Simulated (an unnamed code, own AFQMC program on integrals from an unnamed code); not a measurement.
# LiBr+ (quartet): quantum Monte Carlo beside coupled cluster, 6-31G

Aim: compute LiBr+ (quartet) with auxiliary-field quantum Monte Carlo on the same integrals as coupled cluster, and set the energies side by side.

Program: unnamed code, Gaussian basis, and an in-house AFQMC program on its integrals; all values are calculated. Level of theory: 6-31G, frozen cores. These are calculated values, not measurements.

Plan: PBE (unrestricted); r2SCAN (unrestricted); PBE0 (unrestricted); B3LYP (unrestricted); wB97M-V (unrestricted); B2PLYP (unrestricted); CCSD(T) on UHF; Full CI; Full CI (sextet); CCSDT(Q) on UHF; CCSD(T) on UHF; CCSD(T) on UHF; Phaseless AFQMC, CISD trial on UHF; Phaseless AFQMC, single-determinant trial on UHF; Free-projection AFQMC, CISD trial on UHF; Free-projection AFQMC, CID trial on UHF; Phaseless AFQMC, CISD trial on UHF; Free-projection AFQMC, first-order trial on UHF.

## 1. The geometry

The geometry is a PBE0/def2-TZVP stationary point (not a proven minimum) of the parent state, kept for this charge and spin. No spin-orbit coupling is included. The filled d shell of Br may be among the frozen orbitals whatever the setting's name suggests; the logs give the count.

2 atoms, charge 1, spin multiplicity 4.

Atoms are counted from 1 here; the program's logs count them from 0.

Bond lengths: Br1–Li2 2.512 Å.

Geometry (Å):

```xyz
2
BrLi
Br    0.0000    0.0000    0.0000
Li    0.0000    0.0000    2.5124
```

## 2. PBE (unrestricted)

in.yaml reads:

```yaml
crystal:
  periodic: [false, false, false]
  atoms:
    - {symbol: Br, position_ang: [0.000000, 0.000000, 0.000000]}
    - {symbol: Li, position_ang: [0.000000, 0.000000, 2.512400]}
basis:
  gaussian: {orbitals: 6-31G}
total_charge: 1
magnetization: {spin_polarized: true, initial_magnetization: 3}
hamiltonian: {xc: {name: PBE}}
output: {orbitals: {seedname: orbitals}}
```

Command:

```sh
$ dft run in.yaml --threads 1 --pin off --events-out ev --progress --plain --max-ram 1843MiB
```

The program printed:

```text
Functional definition: PBE
  name "PBE"
  cite "Perdew, Burke & Ernzerhof, Phys. Rev. Lett. 77, 3865 (1996) doi:10.1103/PhysRevLett.77.3865"
  parent pbe
  parameter kappa = 0.804
  parameter beta = 0.06672455060314922
  exchange = pbe_x(kappa = kappa, mu = beta*pi^2/3)
  correlation = pbe_c(beta = beta)
438 factors; their error is unknown
mean field evaluation 1: about -70214.6177 eV, gradient 8.2e0 eV
mean field evaluation 2: about -70214.8005 eV, gradient 7.6e0 eV
mean field evaluation 4: about -70214.9288 eV, gradient 6.8e-2 eV
mean field evaluation 8: about -70214.9115 eV, gradient 4.6e-4 eV
mean field evaluation 16: about -70213.3677 eV, gradient 9.8e-1 eV
mean field evaluation 32: about -70214.4327 eV, gradient 3.5e0 eV
mean field -70214.91148832 eV, -2580.3504038194 hartree, gradient 6.7e-6 eV, S^2 3.750204; 5 other end points of the search recorded, 0 dependent functions left out
reference -70214.91152868 eV, -2580.3504053027 hartree; 20, 17 occupied and 18, 21 virtual orbitals, 438 factors
Total energy: -70214.91152868 eV, -2580.3504053027 hartree
```

Wall time 2 s (1 thread of Arm Neoverse V1, shared host).

From the report: ⟨S²⟩ of the determinant 3.750 (pure quartet: 3.75).

## 3. r2SCAN (unrestricted)

Changes to in.yaml since step 2:

```diff
@@ -9,3 +9,2 @@
 magnetization: {spin_polarized: true, initial_magnetization: 3}
-hamiltonian: {xc: {name: PBE}}
-output: {orbitals: {seedname: orbitals}}
+hamiltonian: {xc: {name: r2SCAN}}
```

The command is unchanged.

The program printed, shortened:

```text
Functional definition: r2SCAN
  name "r2SCAN"
  cite "Furness, Kaplan, Ning, Perdew & Sun, J. Phys. Chem. Lett. 11, 8208 (2020) doi:10.1021/acs.jpclett.0c02405"
  cite "Furness, Kaplan, Ning, Perdew & Sun, J. Phys. Chem. Lett. 11, 9248 (2020) doi:10.1021/acs.jpclett.0c03077"
  parent r2scan
[...]
438 factors; their error is unknown
[...]
mean field -70225.02010512 eV, -2580.7218886350 hartree, gradient 1.1e-5 eV, S^2 3.750487; 4 other end points of the search recorded, 0 dependent functions left out
reference -70225.02012469 eV, -2580.7218893539 hartree; 20, 17 occupied and 18, 21 virtual orbitals, 438 factors
Total energy: -70225.02012469 eV, -2580.7218893539 hartree
```

It took 6 s on 1 thread of Arm Neoverse V1, shared host.

From the report: ⟨S²⟩ of the determinant 3.750 (pure quartet: 3.75).

## 4. PBE0 (unrestricted)

Changes to in.yaml since step 3:

```diff
@@ -9,2 +9,3 @@
 magnetization: {spin_polarized: true, initial_magnetization: 3}
-hamiltonian: {xc: {name: r2SCAN}}
+hamiltonian: {xc: {name: PBE0}}
+output: {orbitals: {seedname: orbitals}}
```

Launched as before.

The program printed:

```text
Functional definition: PBE0
  name "PBE0"
  cite "Adamo & Barone, J. Chem. Phys. 110, 6158 (1999) doi:10.1063/1.478522"
  cite "Perdew, Burke & Ernzerhof, Phys. Rev. Lett. 77, 3865 (1996) doi:10.1103/PhysRevLett.77.3865"
  parent pbe
  parameter a = 0.25
  parameter kappa = 0.804
  parameter beta = 0.06672455060314922
  exchange = (1 - a)*pbe_x(kappa = kappa, mu = beta*pi^2/3) + a*exact_x
  correlation = pbe_c(beta = beta)
385 factors; integrals over basis functions are off by at most 4.0e-4 eV
mean field evaluation 1: about -70217.4167 eV, gradient 6.8e0 eV
mean field evaluation 2: about -70217.5140 eV, gradient 5.0e0 eV
mean field evaluation 4: about -70217.5446 eV, gradient 2.0e-1 eV
mean field evaluation 8: about -70217.5640 eV, gradient 6.6e-3 eV
mean field evaluation 16: about -70217.5640 eV, gradient 1.5e-5 eV
mean field -70217.56402241 eV, -2580.4478826493 hartree, gradient 1.3e-5 eV, S^2 3.750321; 1 other end points of the search recorded, 0 dependent functions left out
reference -70217.56405235 eV, -2580.4478837497 hartree; 20, 17 occupied and 18, 21 virtual orbitals, 385 factors
Total energy: -70217.56405235 eV, -2580.4478837497 hartree
```

Run time: 1.8 s. Hardware: 1 thread of Arm Neoverse V1, shared host.

From the report: ⟨S²⟩ of the determinant 3.750 (pure quartet: 3.75).

## 5. B3LYP (unrestricted)

Changes to in.yaml since step 4:

```diff
@@ -9,3 +9,2 @@
 magnetization: {spin_polarized: true, initial_magnetization: 3}
-hamiltonian: {xc: {name: PBE0}}
-output: {orbitals: {seedname: orbitals}}
+hamiltonian: {xc: {name: B3LYP}}
```

Same command.

The program printed, shortened:

```text
Functional definition: B3LYP
  name "B3LYP"
  cite "Stephens, Devlin, Chabalowski & Frisch, J. Phys. Chem. 98, 11623 (1994) doi:10.1021/j100096a001"
  cite "Becke, Phys. Rev. A 38, 3098 (1988) doi:10.1103/PhysRevA.38.3098"
  cite "Lee, Yang & Parr, Phys. Rev. B 37, 785 (1988) doi:10.1103/PhysRevB.37.785"
  cite "Vosko, Wilk & Nusair, Can. J. Phys. 58, 1200 (1980) doi:10.1139/p80-159"
[...]
385 factors; integrals over basis functions are off by at most 4.0e-4 eV
[...]
mean field -70227.04141995 eV, -2580.7961705847 hartree, gradient 2.1e-5 eV, S^2 3.750369; 1 other end points of the search recorded, 0 dependent functions left out
reference -70227.04161498 eV, -2580.7961777520 hartree; 20, 17 occupied and 18, 21 virtual orbitals, 385 factors
Total energy: -70227.04161498 eV, -2580.7961777520 hartree
```

Run time: 1.5 s. Hardware: 1 thread of Arm Neoverse V1, shared host.

From the report: ⟨S²⟩ of the determinant 3.750 (pure quartet: 3.75).

## 6. wB97M-V (unrestricted)

Changes to in.yaml since step 5:

```diff
@@ -9,2 +9,3 @@
 magnetization: {spin_polarized: true, initial_magnetization: 3}
-hamiltonian: {xc: {name: B3LYP}}
+hamiltonian: {xc: {name: wB97M-V}}
+output: {orbitals: {seedname: orbitals}}
```

Same command.

The program printed, shortened:

```text
Functional definition: wB97M-V
  name "wB97M-V"
  cite "Mardirossian & Head-Gordon, J. Chem. Phys. 144, 214110 (2016) doi:10.1063/1.4952647"
  cite "Becke, J. Chem. Phys. 107, 8554 (1997) doi:10.1063/1.475007"
  cite "Vydrov & Van Voorhis, J. Chem. Phys. 133, 244103 (2010) doi:10.1063/1.3521275"
  # Of w^i u^j: cxij and so on, Table III.
[...]
  gx(w, u) = 1 - cx + cx01*u + cx10*w
  gss(w, u) = css00 + css04*u^4 + css10*w + css20*w^2 + css43*w^4*u^3
  gos(w, u) = cos00 + cos10*w + (cos20 + cos21*u)*w^2 + (cos60 + cos61*u)*w^6
[...]
      + integral(e_c_pw_mod_opposite_spin*gos(b97_w_opposite, b97_u_opposite)) + vv10(b, c)
385 factors; integrals over basis functions are off by at most 4.0e-4 eV
121 factors; integrals over basis functions are off by at most 4.1e-5 eV
[...]
mean field -70222.07887375 eV, -2580.6138003757 hartree, gradient 2.3e-5 eV, S^2 3.750505; 1 other end points of the search recorded, 0 dependent functions left out
reference -70222.07891179 eV, -2580.6138017735 hartree; 20, 17 occupied and 18, 21 virtual orbitals, 385 factors
Total energy: -70222.07891179 eV, -2580.6138017735 hartree
```

Run time: 10 s. Hardware: 1 thread of Arm Neoverse V1, shared host.

From the report: ⟨S²⟩ of the determinant 3.751 (pure quartet: 3.75).

## 7. B2PLYP (unrestricted)

Changes to in.yaml since step 6:

```diff
@@ -9,3 +9,3 @@
 magnetization: {spin_polarized: true, initial_magnetization: 3}
-hamiltonian: {xc: {name: wB97M-V}}
-output: {orbitals: {seedname: orbitals}}
+hamiltonian: {xc: {name: B2PLYP}}
+correlation: {electrons: outside_noble_gas}
```

Launched as before.

The program printed, shortened:

```text
Functional definition: B2PLYP
  name "B2PLYP"
  cite "Grimme, J. Chem. Phys. 124, 034108 (2006) doi:10.1063/1.2148954"
  cite "Becke, Phys. Rev. A 38, 3098 (1988) doi:10.1103/PhysRevA.38.3098"
  cite "Lee, Yang & Parr, Phys. Rev. B 37, 785 (1988) doi:10.1103/PhysRevB.37.785"
[...]
385 factors; integrals over basis functions are off by at most 4.0e-4 eV
[...]
mean field -70213.50843290 eV, -2580.2988424837 hartree, gradient 1.1e-6 eV, S^2 3.750653; 4 other end points of the search recorded, 0 dependent functions left out
15 core orbitals not correlated: weight in the atoms' cores, before any rotation towards them, 1.000 or more for the frozen orbitals, at most 0.000 for the correlated occupied ones
reference -70213.50855606 eV, -2580.2988470099 hartree; 5, 2 occupied and 18, 21 virtual orbitals, 385 factors
second order -0.65460343 eV of doubles, -0.00000000 eV of singles
Total energy: -70213.68529899 eV, -2580.3053421926 hartree
```

Run time: 2.6 s. Hardware: 1 thread of Arm Neoverse V1, shared host.

From the report: ⟨S²⟩ of the determinant 3.751 (pure quartet: 3.75).

## 8. CCSD(T) on UHF

Changes to in.yaml since step 7:

```diff
@@ -9,3 +9,2 @@
 magnetization: {spin_polarized: true, initial_magnetization: 3}
-hamiltonian: {xc: {name: B2PLYP}}
-correlation: {electrons: outside_noble_gas}
+correlation: {method: ccsd_t, electrons: outside_noble_gas, hamiltonian_folder: ham}
```

The command is unchanged.

The program printed, shortened:

```text
Functional definition: HF
  name "HF"
  cite "Fock, Z. Phys. 61, 126 (1930) doi:10.1007/BF01340294"
  parent pbe
[...]
385 factors; integrals over basis functions are off by at most 4.0e-4 eV
[...]
mean field -70179.03078810 eV, -2579.0318124072 hartree, gradient 4.4e-6 eV, S^2 3.751049; 14 other end points of the search recorded, 0 dependent functions left out
determinant -70179.03078810 eV, -2579.0318124072 hartree, with singles and doubles -70179.68778087 eV, -2579.0559564461 hartree
determinant -70178.64132051 eV, -2579.0174997371 hartree, with singles and doubles -70179.28920300 eV, -2579.0413089795 hartree
determinant -70177.35265396 eV, -2578.9701421148 hartree, with singles and doubles -70177.92889265 eV, -2578.9913184963 hartree
determinant -70176.93711732 eV, -2578.9548714252 hartree, with singles and doubles -70177.53415510 eV, -2578.9768121588 hartree
[...]
determinant -70176.47481609 eV, -2578.9378821684 hartree, with singles and doubles -70177.16285266 eV, -2578.9631670459 hartree
determinant -70175.90517338 eV, -2578.9169481847 hartree, with singles and doubles -70176.58364309 eV, -2578.9418814865 hartree
determinant -70179.03078810 eV, -2579.0318124072 hartree, with singles and doubles -70179.71709970 eV, -2579.0570338932 hartree
determinant -70178.64132051 eV, -2579.0174997371 hartree, with singles and doubles -70179.31436098 eV, -2579.0422335183 hartree
15 core orbitals not correlated: weight in the atoms' cores, before any rotation towards them, 1.000 or more for the frozen orbitals, at most 0.000 for the correlated occupied ones
reference -70179.03078810 eV, -2579.0318124072 hartree; 5, 2 occupied and 18, 21 virtual orbitals, 385 factors
second order -0.54469936 eV of doubles, -0.00000000 eV of singles
cycle   1  -0.68631208 eV  change   -4.8e-7 eV  update   1.4e-6
perturbative correction -0.00805095 eV, -0.0002958669 hartree
Total energy: -70179.72515113 eV, -2579.0573297778 hartree
```

Run time: 3.9 s. Hardware: 1 thread of Arm Neoverse V1, shared host.

From the report: ⟨S²⟩ of the determinant 3.751 (pure quartet: 3.75); correlation -0.6944 eV; T1 0.011; largest double amplitude 0.05.

This run also writes the integrals to the folder ham.

## 9. Full CI

in.yaml reads:

```yaml
hamiltonian:
  integrals:
    folder: ../ham
correlation: {method: fci}
```

The command is unchanged.

The program printed:

```text
Functional definition: HF
  name "HF"
  cite "Fock, Z. Phys. 61, 126 (1930) doi:10.1007/BF01340294"
  parent pbe
  exchange = exact_x
  correlation = 0
reference -70179.03078810 eV, -2579.0318124072 hartree; 5, 2 occupied and 18, 21 virtual orbitals, 385 factors
state -70179.72707882 eV, -2579.0574006191 hartree
Total energy: -70179.72707882 eV, -2579.0574006191 hartree
```

It took 2.1 min on 1 thread of Arm Neoverse V1, shared host; peak memory 0.37 GiB.

From the report: 2,136,974 determinants.

## 10. Full CI (sextet)

in.yaml reads:

```yaml
crystal:
  periodic: [false, false, false]
  atoms:
    - {symbol: Br, position_ang: [0.000000, 0.000000, 0.000000]}
    - {symbol: Li, position_ang: [0.000000, 0.000000, 2.512400]}
basis:
  gaussian: {orbitals: 6-31G}
total_charge: 1
magnetization: {spin_polarized: false, initial_magnetization: 5}
correlation: {method: fci, electrons: outside_noble_gas}
```

Same command.

The program printed, shortened:

```text
Functional definition: HF
  name "HF"
  cite "Fock, Z. Phys. 61, 126 (1930) doi:10.1007/BF01340294"
  parent pbe
[...]
600 factors; integrals over basis functions are off by at most 1.9e-7 eV
[...]
mean field -70166.80011615 eV, -2578.5823435030 hartree, gradient 2.7e-6 eV, S^2 8.750000; 9 other end points of the search recorded, 0 dependent functions left out
[...]
determinant -70166.80011615 eV, -2578.5823435030 hartree, with singles and doubles -70167.42672571 eV, -2578.6053709797 hartree
determinant -70166.04680536 eV, -2578.5546598423 hartree, with singles and doubles -70166.86538553 eV, -2578.5847421086 hartree
15 core orbitals not correlated: weight in the atoms' cores, before any rotation towards them, 1.000 or more for the frozen orbitals, at most 0.000 for the correlated occupied ones
reference -70166.80011615 eV, -2578.5823435030 hartree; 6, 1 occupied and 17, 22 virtual orbitals, 600 factors
state -70167.45003262 eV, -2578.6062274928 hartree
Total energy: -70167.45003262 eV, -2578.6062274928 hartree
```

Run time: 25 s. Hardware: 1 thread of Arm Neoverse V1, shared host.

From the report: 580,434 determinants, symmetry B1.

## 11. CCSDT(Q) on UHF

Changes to in.yaml since step 10:

```diff
@@ -8,3 +8,3 @@
 total_charge: 1
-magnetization: {spin_polarized: false, initial_magnetization: 5}
-correlation: {method: fci, electrons: outside_noble_gas}
+magnetization: {spin_polarized: true, initial_magnetization: 3}
+correlation: {method: ccsdt_q, electrons: outside_noble_gas}
```

Same command.

The program printed:

```text
Functional definition: HF
  name "HF"
  cite "Fock, Z. Phys. 61, 126 (1930) doi:10.1007/BF01340294"
  parent pbe
  exchange = exact_x
  correlation = 0
600 factors; integrals over basis functions are off by at most 1.9e-7 eV
mean field evaluation 1: about -70178.7577 eV, gradient 6.1e0 eV
mean field evaluation 2: about -70178.8213 eV, gradient 6.1e0 eV
mean field evaluation 4: about -70179.0253 eV, gradient 6.1e-1 eV
mean field evaluation 8: about -70179.0310 eV, gradient 5.4e-3 eV
mean field evaluation 16: about -70179.0220 eV, gradient 6.9e-1 eV
mean field evaluation 32: about -70178.6761 eV, gradient 4.6e-1 eV
mean field evaluation 64: about -70178.6415 eV, gradient 1.1e-3 eV
mean field evaluation 96: about -70178.6415 eV, gradient 2.4e-3 eV
mean field evaluation 128: about -70176.9374 eV, gradient 6.7e-3 eV
mean field evaluation 160: about -70176.4760 eV, gradient 2.9e-1 eV
mean field evaluation 192: about -70176.3793 eV, gradient 6.5e0 eV
mean field evaluation 224: about -70177.1459 eV, gradient 1.6e0 eV
mean field evaluation 256: about -70176.9374 eV, gradient 4.0e-3 eV
mean field evaluation 288: about -70176.8151 eV, gradient 5.2e-2 eV
mean field evaluation 320: about -70175.9070 eV, gradient 2.2e-1 eV
mean field evaluation 352: about -70178.3103 eV, gradient 6.2e0 eV
mean field evaluation 384: about -70177.1151 eV, gradient 2.4e0 eV
mean field evaluation 416: about -70176.9373 eV, gradient 5.3e-2 eV
mean field evaluation 448: about -70176.9374 eV, gradient 3.3e-4 eV
mean field evaluation 480: about -70175.8982 eV, gradient 9.5e-1 eV
mean field evaluation 512: about -70175.9054 eV, gradient 2.8e-4 eV
mean field -70179.03096812 eV, -2579.0318190227 hartree, gradient 5.0e-6 eV, S^2 3.751049; 14 other end points of the search recorded, 0 dependent functions left out
determinant -70179.03096812 eV, -2579.0318190227 hartree, with singles and doubles -70179.68801104 eV, -2579.0559649048 hartree
determinant -70178.64150726 eV, -2579.0175066001 hartree, with singles and doubles -70179.28957567 eV, -2579.0413226749 hartree
determinant -70177.35294325 eV, -2578.9701527460 hartree, with singles and doubles -70177.92884512 eV, -2578.9913167494 hartree
determinant -70176.93743359 eV, -2578.9548830477 hartree, with singles and doubles -70177.53528687 eV, -2578.9768537506 hartree
determinant -70176.81777863 eV, -2578.9504858089 hartree, with singles and doubles -70177.38767872 eV, -2578.9714292512 hartree
determinant -70176.47505605 eV, -2578.9378909867 hartree, with singles and doubles -70177.16317671 eV, -2578.9631789546 hartree
determinant -70175.90540281 eV, -2578.9169566162 hartree, with singles and doubles -70176.58392738 eV, -2578.9418919341 hartree
determinant -70179.03096812 eV, -2579.0318190227 hartree, with singles and doubles -70179.71731015 eV, -2579.0570416271 hartree
determinant -70178.64150726 eV, -2579.0175066001 hartree, with singles and doubles -70179.31458156 eV, -2579.0422416244 hartree
15 core orbitals not correlated: weight in the atoms' cores, before any rotation towards them, 1.000 or more for the frozen orbitals, at most 0.000 for the correlated occupied ones
reference -70179.03096812 eV, -2579.0318190227 hartree; 5, 2 occupied and 18, 21 virtual orbitals, 600 factors
second order -0.54472212 eV of doubles, -0.00000000 eV of singles
cycle   1  -0.63770728 eV  change   -9.3e-2 eV  update   2.6e-2
cycle   2  -0.68655285 eV  change   -4.9e-2 eV  update   1.5e-2
cycle   3  -0.69033708 eV  change   -3.8e-3 eV  update   8.3e-3
cycle   4  -0.69276006 eV  change   -2.4e-3 eV  update   4.5e-3
cycle   5  -0.69502580 eV  change   -2.3e-3 eV  update   3.0e-3
cycle   6  -0.69615587 eV  change   -1.1e-3 eV  update   1.8e-3
cycle   7  -0.69643816 eV  change   -2.8e-4 eV  update   5.3e-4
cycle   8  -0.69649115 eV  change   -5.3e-5 eV  update   1.5e-4
cycle   9  -0.69649540 eV  change   -4.2e-6 eV  update   4.9e-5
cycle  10  -0.69649504 eV  change    3.6e-7 eV  update   1.8e-5
cycle  11  -0.69649493 eV  change    1.1e-7 eV  update   8.4e-6
cycle  12  -0.69649514 eV  change   -2.1e-7 eV  update   3.5e-6
cycle  13  -0.69649523 eV  change   -8.2e-8 eV  update   1.3e-6
cycle  14  -0.69649521 eV  change    1.5e-8 eV  update   4.7e-7
perturbative correction 0.00012665 eV, 0.0000046544 hartree
Total energy: -70179.72733668 eV, -2579.0574100952 hartree
```

Run time: 7 s. Hardware: 1 thread of Arm Neoverse V1, shared host.

From the report: ⟨S²⟩ of the determinant 3.751 (pure quartet: 3.75); correlation -0.6964 eV; T1 0.011; largest double amplitude 0.05.

## 12. CCSD(T) on UHF

in.yaml reads:

```yaml
crystal:
  periodic: [false, false, false]
  atoms:
    - {symbol: Br, position_ang: [0.000000, 0.000000, 0.000000]}
    - {symbol: Li, position_ang: [0.000000, 0.000000, 2.512400]}
basis:
  gaussian: {orbitals: def2-TZVPP}
total_charge: 1
magnetization: {spin_polarized: true, initial_magnetization: 3}
correlation: {method: ccsd_t, electrons: outside_noble_gas}
```

Same command.

The program printed, shortened:

```text
Functional definition: HF
  name "HF"
  cite "Fock, Z. Phys. 61, 126 (1930) doi:10.1007/BF01340294"
  parent pbe
[...]
470 factors; integrals over basis functions are off by at most 9.4e-4 eV
[...]
mean field -70188.82651640 eV, -2579.3917987825 hartree, gradient 4.8e-6 eV, S^2 3.759270; 14 other end points of the search recorded, 0 dependent functions left out
determinant -70188.82651640 eV, -2579.3917987825 hartree, with singles and doubles -70192.39227845 eV, -2579.5228381207 hartree
determinant -70188.45781113 eV, -2579.3782491136 hartree, with singles and doubles -70192.02739080 eV, -2579.5094287469 hartree
determinant -70187.49186465 eV, -2579.3427512350 hartree, with singles and doubles -70191.01734277 eV, -2579.4723101664 hartree
determinant -70187.18754674 eV, -2579.3315677582 hartree, with singles and doubles -70190.69472744 eV, -2579.4604542719 hartree
[...]
determinant -70186.23195632 eV, -2579.2964504582 hartree, with singles and doubles -70189.82351220 eV, -2579.4284377023 hartree
determinant -70185.73074721 eV, -2579.2780313630 hartree, with singles and doubles -70189.33395161 eV, -2579.4104466823 hartree
determinant -70188.82651640 eV, -2579.3917987825 hartree, with singles and doubles -70192.39639606 eV, -2579.5229894400 hartree
determinant -70188.45781113 eV, -2579.3782491136 hartree, with singles and doubles -70192.03270134 eV, -2579.5096239055 hartree
15 core orbitals not correlated: weight in the atoms' cores, before any rotation towards them, 1.000 or more for the frozen orbitals, at most 0.000 for the correlated occupied ones
reference -70188.82651640 eV, -2579.3917987825 hartree; 5, 2 occupied and 47, 50 virtual orbitals, 470 factors
second order -3.00763327 eV of doubles, -0.00000000 eV of singles
cycle   1  -3.56987968 eV  change   -2.9e-8 eV  update   3.3e-6
perturbative correction -0.10717993 eV, -0.0039387897 hartree
Total energy: -70192.50357601 eV, -2579.5269282307 hartree
```

Run time: 10 s. Hardware: 1 thread of Arm Neoverse V1, shared host.

From the report: ⟨S²⟩ of the determinant 3.759 (pure quartet: 3.75); correlation -3.6771 eV; T1 0.021; largest double amplitude 0.04.

(Part 1 of 2 ends here.)
